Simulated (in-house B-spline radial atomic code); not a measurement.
# Ca⁷⁺: ionisation energy by several methods

Wanted: one ionisation energy, Ca⁷⁺ to configuration [Ne] 3s2, up the ladder of functionals.

Method: Dirac-Coulomb, several functionals; spherical all-electron atom at the radial basis limit. Code: in-house B-spline radial atomic code version 1.

### 1 Starting point

```
element       : calcium (Z = 20)
charge        : +7
electrons     : 13
configuration : [Ne] 3s2 3p1
nucleus       : Fermi, rms radius 3.478 fm
```

The outer shells:

[Ne] 3s2 3p1
```
[Ne] core
3s [↑↓]
3p [↑ ][  ][  ]
```

The boxes only draw the filling; these runs are spin-restricted and spherical.

### 2 AM05, a GGA

Settings, as recorded:

```ini
Z = 20
electrons = 13.0
configuration = [Ne] 3s2 3p1
hamiltonian = dirac
method = am05
spin_polarised = False
nucleus = fermi
rms_radius = 3.4776
mass_number = 40
atomic_mass = 39.96259085
speed_of_light = 137.035999084
```

### 3 PW91, a GGA

Changes to the settings of step 2:

```diff
@@ -4,3 +4,3 @@
 hamiltonian = dirac
-method = am05
+method = pw91,pw91
 spin_polarised = False
```

### 4 relativistic LDA

Changes to the settings of step 3:

```diff
@@ -4,3 +4,3 @@
 hamiltonian = dirac
-method = pw91,pw91
+method = lda_x_rel,vwn
 spin_polarised = False
```

### 5 PBE, a GGA

Changes to the settings of step 4:

```diff
@@ -4,3 +4,3 @@
 hamiltonian = dirac
-method = lda_x_rel,vwn
+method = pbe,pbe
 spin_polarised = False
```

### 6 BP86, a GGA

Changes to the settings of step 5:

```diff
@@ -4,3 +4,3 @@
 hamiltonian = dirac
-method = pbe,pbe
+method = b88,p86
 spin_polarised = False
```

### 7 PBEsol, a GGA

Changes to the settings of step 6:

```diff
@@ -4,3 +4,3 @@
 hamiltonian = dirac
-method = b88,p86
+method = pbesol
 spin_polarised = False
```

The tabulated ionisation energy is 147.24 ± 0.12 eV (measured; NIST Atomic Spectra Database). What does each method give, and which comes nearest?

**Answer**, as computed:

| method | rung | total energy (hartree) | ΔSCF (eV) | −ε highest (eV) | ΔSCF less tabulated (eV) |
| --- | --- | --- | --- | --- | --- |
| relativistic LDA | LDA | -661.4835 | 147.02 | 136.25 (3p3/2) | -0.22 |
| AM05 | GGA | -662.0950 | 146.67 | 135.98 (3p3/2) | -0.57 |
| PW91 | GGA | -663.7580 | 146.94 | 136.22 (3p3/2) | -0.30 |
| PBE | GGA | -663.5569 | 146.75 | 136.05 (3p3/2) | -0.49 |
| BP86 | GGA | -663.8295 | 146.92 | 136.21 (3p3/2) | -0.32 |
| PBEsol | GGA | -662.7200 | 146.68 | 135.99 (3p3/2) | -0.56 |

**Reading.** Tables give 147.24 ± 0.12 eV (measured; NIST Atomic Spectra Database) for the ionisation energy. relativistic LDA misses by -0.22 eV, the least, and AM05 by -0.57 eV (0.38 %), the most. PBE is off by -0.49 eV. Open shells are averaged (over orientations, and over spins where the run is restricted), while tables refer to the lowest levels. For the semilocal functionals minus the highest level recovers only 93 % of their own ΔSCF value, a mark of self-interaction.

**Sources of the measured values.**

NIST Atomic Spectra Database reports: ionisation energy of Ca⁷⁺ 147.24 ± 0.12 eV.

Time and hardware: 6 timed runs behind this took 0.79 to 0.84 s of wall time each (median 0.82 s), on one thread (processor not recorded).
